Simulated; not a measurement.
# NaErBr4: one candidate of a structure search, part 2 of 2

The task: take a trial cell of NaErBr4 to zero force and stress.

DFT PBE, scalar-relativistic, plane waves, PAW; 4f electrons in the core of a trivalent norm-conserving potential. Earlier steps stand in the parts before.

**4. The same system, input altered**

Contents of input.yaml:

```yaml
crystal:
  lattice:
    - [0.0, 4.528248479, 4.528248479]
    - [4.528248479, 0.0, 4.528248479]
    - [4.528248479, 4.528248479, 0.0]
  atoms:
    - { symbol: Na, position: [0.5, 0.5, 0.5] }
    - { symbol: Er, position: [0.25, 0.25, 0.25] }
    - { symbol: Br, position: [0.373993623, 0.875335459, 0.875335459] }
    - { symbol: Br, position: [0.875335459, 0.875335459, 0.373993623] }
    - { symbol: Br, position: [0.875335459, 0.875335459, 0.875335459] }
    - { symbol: Br, position: [0.875335459, 0.373993623, 0.875335459] }
basis:
  ecutwfc: "50 eV"
kpoints:
  mp_grid: { grid: [8, 8, 8] }
hamiltonian:
  xc: pbe
  pseudopotentials:
    kind: paw
    paw: { Er: "pseudopotentials/pbe/nc/lanthanide_3plus/Er.nc.paw" }
scf:
  occupations: { method: gaussian, width: 0.1 }
  max_iter: 80
output:
  forces: true
  eigenvalues: true
  stress: true
```

Run with:

```bash
$ dft run input.yaml --threads 1 --pin off --max-ram 2560MiB --backend cpu --events-out ev --progress --plain --runs-dir out
```

The program printed:

```text
Warning: basis.ecutwfc = 50 eV is below the records' recommended 761.918815 eV, and the density's cutoff is lower with it unless basis.ecutrho_ratio is high enough to keep the records' density cutoff: compare with a run at a higher cutoff
Warning: RAYON_NUM_THREADS=1 ignored (pool sized by the plan → 1); use --threads N
Er: read from a norm-conserving record beside PAW files; such a site has no one-centre terms, and under a hybrid no exact exchange with its core (scaled_semilocal), whatever hamiltonian.pseudopotentials.frozen_core_exchange says
Engine: dft, x86_64-unknown-linux-gnu
Pseudopotentials: kind: paw
Pseudopotential: Na, paw, valence charge 9, recommended cutoff 420 eV (normal), Na.paw
Pseudopotential: Er, nc, valence charge 11, recommended cutoff 761.918815 eV (normal), <dir>
Pseudopotential: Br, paw, valence charge 7, recommended cutoff 420 eV (normal), Br.paw
Functional definition: PBE
  parameter kappa = 0.804
  parameter beta = 0.06672455060314922
  exchange = pbe_x(kappa = kappa, mu = beta*pi^2/3)
  correlation = pbe_c(beta = beta)
Crystal: 6 atoms, lattice volume = 185.704 Å³
Basis set: ecut = 50 eV, 169 PW (Γ), exchange–correlation on 30×30×30 points (8 copies of the dense FFT grid, shifted against one another)
Bands: 30, of which v1, the nominal top of the filled ones, is band 24 counted from 1 (23 counted from 0)
Symmetry: 24 space group operations
Space group: F-43m (ITA 216), of the structure as read, at distance tolerance 5.7e-5 Å
k-points: 29 of 512 (time reversal used)
Non-local potential: Na, projectors of the file, l = 0: 3, l = 1: 2, l = 2: 1
Non-local potential: Er, projectors of the file, l = 0: 2, l = 1: 2, l = 2: 2, l = 3: 1
Non-local potential: Br, projectors of the file, l = 0: 2, l = 1: 2, l = 2: 2
PAW form: soft (Blöchl's): semilocal exchange-correlation on the pseudo side does not see the compensation charge
PAW one-centre angular grid: Na, 110 points (default); XC on 64 Gauss nodes
PAW one-centre angular grid: Br, 110 points (default); XC on 64 Gauss nodes
Initial density: superposition of atomic densities (chi_scale 0.1, normalization cell, long waves kept (reshape's long-wave potential 0.01 eV rms))
Initial wavefunctions: pseudopotential atomic-orbital guess
Functional: x = pbe(κ = 0.804, μ = 0.2195149727645171), c = pbe(β = 0.06672455060314922)
SCF iter   1: F=—  HF=-13431.429617 eV  |F-HF|=—  |Δ(HF+E_count)|=         —  Δρ=4.68e-1  dr2=2.93e2  ethr=3.10e-3  ⟨swp⟩=5.2  Hψ=3503  notcnv=0
preconditioner: auto → LDOS  [metal: Δε(μ)=0.020 eV  Ē_g=8.787 eV  σ=0.100 eV  W_gap=0.11  n_scr=26 (ndim 8)  ℏωp=18.1 eV  f_vac=0.179  D(μ)=9.48/eV (n_scr^D=88)  β→1.0]
SCF iter   2: F=—  HF=-13180.201367 eV  |F-HF|=—  |Δ(HF+E_count)|=    2.51e2  Δρ=5.24e-2  dr2=1.11e1  ethr=3.10e-3  ⟨swp⟩=3.3  Hψ=2994  notcnv=0  defer=12
SCF iter   3: F=—  HF=-13174.261675 eV  |F-HF|=—  |Δ(HF+E_count)|=    5.94e0  Δρ=1.34e-2  dr2=9.62e-1  ethr=3.10e-3  ⟨swp⟩=3.4  Hψ=2105  notcnv=0  defer=29
SCF iter   4: F=—  HF=-13174.064351 eV  |F-HF|=—  |Δ(HF+E_count)|=   1.97e-1  Δρ=3.66e-3  dr2=8.01e-2  ethr=2.01e-3  ⟨swp⟩=2.9  Hψ=1275  notcnv=0  defer=8
SCF iter   5: F=—  HF=-13174.052381 eV  |F-HF|=—  |Δ(HF+E_count)|=   1.20e-2  Δρ=1.12e-3  dr2=9.09e-3  ethr=1.67e-4  ⟨swp⟩=1.3  Hψ=1027  notcnv=0  defer=9
SCF iter   6: F=—  HF=-13174.050932 eV  |F-HF|=—  |Δ(HF+E_count)|=   1.45e-3  Δρ=1.62e-4  dr2=1.39e-4  ethr=1.89e-5  ⟨swp⟩=2.2  Hψ=1065  notcnv=0  defer=9
SCF iter   7: F=—  HF=-13174.050930 eV  |F-HF|=—  |Δ(HF+E_count)|=   2.00e-6  Δρ=4.63e-5  dr2=1.37e-5  ethr=2.90e-7  ⟨swp⟩=2.0  Hψ=1190  notcnv=0  defer=9
SCF iter   8: F=—  HF=-13173.663044 eV  |F-HF|=—  |Δ(HF+E_count)|=   3.88e-1  Δρ=5.06e-4  dr2=7.43e-4  ethr=2.85e-8  ⟨swp⟩=3.1  Hψ=2036  notcnv=0  defer=9
SCF iter   9: F=—  HF=-13173.663055 eV  |F-HF|=—  |Δ(HF+E_count)|=   1.09e-5  Δρ=5.27e-4  dr2=8.00e-4  ethr=2.85e-8  ⟨swp⟩=1.0  Hψ=858  notcnv=0  defer=10
SCF iter  10: F=—  HF=-13173.663015 eV  |F-HF|=—  |Δ(HF+E_count)|=   3.95e-5  Δρ=4.49e-4  dr2=5.78e-4  ethr=2.85e-8  ⟨swp⟩=2.0  Hψ=1203  notcnv=0  defer=11
SCF iter  11: F=—  HF=-13173.662921 eV  |F-HF|=—  |Δ(HF+E_count)|=   9.43e-5  Δρ=8.08e-5  dr2=1.80e-5  ethr=2.85e-8  ⟨swp⟩=2.6  Hψ=1597  notcnv=0  defer=11
SCF iter  12: F=-13173.662919 eV  HF=-13173.662919 eV  |F-HF|=1.13e-10  |Δ(HF+E_count)|=   2.63e-6  Δρ=2.76e-6  dr2=1.60e-8  ethr=2.08e-10  ⟨swp⟩=6.3  Hψ=3970  notcnv=0
Error: refused after 12 iterations: one_centre_occupation = 3.79e0 (threshold 2.00e0); read on the Na atom at site 0 (counted from 0), in its partial waves of l = 1. The loop had accepted its state. The figure is how many electrons the atom's PAW partial-wave expansion lays in one spin orbital inside its sphere. Of a state that the partial waves describe, at an atom whose sphere does not reach far into another's, it is at most what a level can hold: about one, and more with the corrected tetrahedra; the threshold leaves room over one. Most likely the run has filled a ghost state, a level that the dataset's projectors bind and the atom lacks (a dataset that is sound under one functional can have one under another), or spheres, of atoms or of an atom and its images, overlap so deeply that the expansion counts electrons twice. The SCF's residuals do not see that, and the energy, the forces and the levels can be wrong by many eV: no result is given. To try: another dataset for the element (`hamiltonian.pseudopotentials`: `source: dft` if the run read another table, another `kind`, or another file under `paw`); where atoms stand so close that spheres overlap deeply, one of a smaller sphere or a norm-conserving one, and a check of the cell and the positions; where they do not, in a run that starts from atoms and not from what this one saved, a damped mixing, which may end on a state that leaves the ghost empty: `scf.mixing.preconditioner: none` with `scf.mixing.beta` at its default or smaller; at another step of the mixing, smaller or larger, or under a restart policy an SCF can converge to a state of higher free energy: the input reference at `scf.mixing.restart` says how to compare two converged runs, both of this deck on this dataset (the refused run is not one); this check reads filled levels alone, so hold a damped run's empty levels and gap against another dataset's. If no spheres overlap deeply and the dataset is of this program's library, report it, with the deck
```

It took 3.2 s on 1 thread of Intel Xeon at 2.50GHz (Skylake/Cascade Lake), shared host; peak memory 0.25 GiB.

**5. Reading the log**

The SCF settled after 12 cycles, but the program rejected the state: the PAW expansion on Na puts 3.79 electrons into one spin orbital, where Pauli's rule allows one and the program refuses over 2. Such a state lies outside what the potentials can describe, so there is no result.

Look at the input: basis.ecutwfc is 50 eV. With so few plane waves the basis is incomplete by a wide margin. 

The cure: set basis.ecutwfc to 770.

**6. Relaxation repeated from the relaxed cell**

Contents of input.yaml:

```yaml
crystal:
  lattice:
    - [0.0, 4.528248479, 4.528248479]
    - [4.528248479, 0.0, 4.528248479]
    - [4.528248479, 4.528248479, 0.0]
  atoms:
    - { symbol: Na, position: [0.5, 0.5, 0.5] }
    - { symbol: Er, position: [0.25, 0.25, 0.25] }
    - { symbol: Br, position: [0.373993623, 0.875335459, 0.875335459] }
    - { symbol: Br, position: [0.875335459, 0.875335459, 0.373993623] }
    - { symbol: Br, position: [0.875335459, 0.875335459, 0.875335459] }
    - { symbol: Br, position: [0.875335459, 0.373993623, 0.875335459] }
basis:
  ecutwfc: 770
kpoints:
  mp_grid: { grid: [8, 8, 8] }
hamiltonian:
  xc: pbe
  pseudopotentials:
    kind: paw
    paw: { Er: "pseudopotentials/pbe/nc/lanthanide_3plus/Er.nc.paw" }
scf:
  occupations: { method: gaussian, width: 0.1 }
output:
  forces: true
  stress: true
  eigenvalues: true
  write_density: true
  write_potential: true
  elf: true
  volumetric_format: npy
relax:
  adjacent_minimum: "off"
  f_tol: 0.01
  max_steps: 80
  cell: { stress_tol: 0.05 }
```

Run with:

```bash
$ dft run input.yaml --threads 1 --pin off --max-ram 2560MiB --backend cpu --events-out ev --progress --plain --runs-dir out
```

The program printed, cut to the lines that bear on the results:

```text
Warning: RAYON_NUM_THREADS=1 ignored (pool sized by the plan → 1); use --threads N
Er: read from a norm-conserving record beside PAW files; such a site has no one-centre terms, and under a hybrid no exact exchange with its core (scaled_semilocal), whatever hamiltonian.pseudopotentials.frozen_core_exchange says
[...]
[... 5 set-up lines as earlier in the session ...]
[...]
Crystal: 6 atoms, lattice volume = 185.704 Å³
Basis set: ecut = 770 eV, 9089 PW (Γ), exchange–correlation on 120×120×120 points (8 copies of the dense FFT grid, shifted against one another)
[...]
       -0.000000      -0.000000       0.005319
  P = ⅓ Tr σ = 0.0053 GPa (0.053 kbar)
--- Band table (eV; the first three rows and the last of 29) ---
[...]
--- Relaxed structure (1 steps of the walk, 1 accepted, 1 SCFs on fresh bases) ---
  F+E_penalty+E_count = -13848.34452323 eV   max|allowed force component| = 1.086e-3 eV/Å   (the final SCF, on the basis selected at the relaxed cell)
  cell:  # Å, volume = 185.7038 Å³
    - [0.0, 4.528248479, 4.528248479]
    - [4.528248479, 0.0, 4.528248479]
    - [4.528248479, 4.528248479, 0.0]
  atoms:
    - { symbol: Na, position: [0.49999999999999994, 0.49999999999999994, 0.49999999999999994] }
    - { symbol: Er, position: [0.24999999999999997, 0.24999999999999997, 0.24999999999999997] }
    - { symbol: Br, position: [0.37399362299999994, 0.8753354589999999, 0.8753354589999999] }
    - { symbol: Br, position: [0.8753354589999999, 0.8753354589999999, 0.37399362299999994] }
    - { symbol: Br, position: [0.8753354589999999, 0.8753354589999999, 0.8753354589999999] }
    - { symbol: Br, position: [0.8753354589999999, 0.37399362299999994, 0.8753354589999999] }
```

Wall time 2.3 min (1 thread of Intel Xeon at 2.50GHz (Skylake/Cascade Lake), shared host); peak memory 0.73 GiB.

Step by step:

```
step  E - E(step 1) (eV/cell)  largest force component (eV/Å)  pressure (GPa)  volume (Å³)
   1                   0.0000                          0.0011            0.01       185.70
   2                   0.0000                          0.0011            0.01       185.70
```

Step 1 is the start. Step 2 repeats the geometry before it on a plane-wave basis chosen anew for that cell, so its energy need not be comparable with the rows above.

Lengths and angles in the start's conventional setting:

|  | before | after | change |
| --- | --- | --- | --- |
| a (Å) | 9.056 | 9.056 | 0.0 % |
| b (Å) | 9.056 | 9.056 | 0.0 % |
| c (Å) | 9.056 | 9.056 | 0.0 % |
| volume (Å³/atom) | 30.95 | 30.95 | 0.0 % |
| shortest distance (Å) | 3.193 | 3.193 | 0.0 % |
| space group (0.01 Å) | F-43m | F-43m | same |

Forces and stress were held to the start's 24 operations: a distortion of lower symmetry was not tested.

The maps below are laid out on this run's own conventional cell (a, b, c = 9.056, 9.056, 9.056 Å).

Density in a lattice plane of the grid's cell (edges 9.06 and 9.06 Å, at 0.125 of the third edge), which holds Br.

Ten even steps from ' ' (0.02 e/Å³) to '@' (1.11 e/Å³):
```
..                                  ..==%%@@%%++
--                                  --%%%%--%%%%
--                                  --%%%%--%%%%
..        ......                    ..==%%@@%%==
          ..::..          ..::--::......::--::..
          ......        ..==%%@@%%==..          
                        --%%%%--%%%%--          
                        --%%%%--%%%%--          
                        ..++%%@@%%==..          
              ..::--::......::--::..            
            ..==%%@@%%++..                      
            --%%%%--%%%%--                      
            --%%%%--%%%%--                      
            ..==%%@@%%==..        ......        
  ..::--::......::--::..          ..::..        
..==%%@@%%==..                    ......        
--%%%%--%%%%--                                  
--%%%%--%%%%--                                  
..++%%@@%%==..                                  
....::--::..                          ..::--::..
```
Columns run along the first of these edges and rows up along the second, over one cell in 24 and 20 even steps from the bottom left corner. Atoms in the plane (fractional): Br at (0.12, 0.12), Br at (0.62, 0.62), Br at (0.38, 0.38), Br at (0.88, 0.88).

ELF in the same plane.

Ten even steps from ' ' (0.00) to '@' (0.87):
```
==....------::..                  --##@@@@%%@@@@
%%--    ............              ==%%@@--  --@@
@@==..            ....            --%%@@--  ::@@
%%--..    ......    ......::--::....==@@@@@@@@@@
==::..    ::--::    ..::==##%%%%##==..==##%%%%##
......    ......    ..--%%@@@@@@@@@@++....::--::
    ....            ..==@@@@::  --@@%%--        
      ............    --%%@@--  --@@%%==        
          ..::------....==@@@@%%@@@@##--        
          ::==##%%@@%%--..--%%@@%%##==::        
          --##@@@@%%@@@@==....------::..        
          ==%%@@--  --@@%%--    ............    
          --%%@@--  ::@@@@==..            ....  
..::--::....==@@@@@@@@@@%%--..    ......    ....
==##%%%%##==..==##%%%%##==::..    ::--::    ..::
%%@@@@@@@@@@++....::--::......    ......    ..--
@@@@::  --@@%%--            ....            ..==
%%@@--  --@@%%==              ............    --
==@@@@%%@@@@##--                  ..::------....
..--%%@@%%##==::                  ::==##%%@@%%--
```
Columns run along the first of these edges and rows up along the second, over one cell in 24 and 20 even steps from the bottom left corner. Atoms in the plane (fractional): Br at (0.12, 0.12), Br at (0.62, 0.62), Br at (0.38, 0.38), Br at (0.88, 0.88).

Both are smooth fields of the valence electrons: close to the nuclei they are not physical.

Outside the cores ELF peaks at 0.90 in the shell around Br, 0.8 Å from Br.

**7. Results**

What follows sums up all 2 parts. Changes of volume or cell count from the first structure of part 1.

| quantity | value |
| --- | --- |
| symmetry at the end (tolerance 0.05 Å) | space group F-43m (No. 216) |
| conventional cell | a = 9.056 Å, b = 9.056 Å, c = 9.056 Å, α = 90.00°, β = 90.00°, γ = 90.00° |
| volume | 30.95 Å³/atom |
| energy over the elements | -0.13 eV/atom |
| gap on the mesh | none (metal) |

What this shows: The space group F-43m (No. 216) is kept, and the volume per atom grows by 9.7 % from the first guess. It lies below the elements, which doesn't yet make it stable: competing phases were not computed in this session. No finished test with a distortion of lower symmetry is shown, so the end may be a saddle point. Spin-orbit coupling is left out for Er. The lanthanide's 4f electrons sit in the core of its potential, so it is trivalent by construction and shows no f bands or moments.

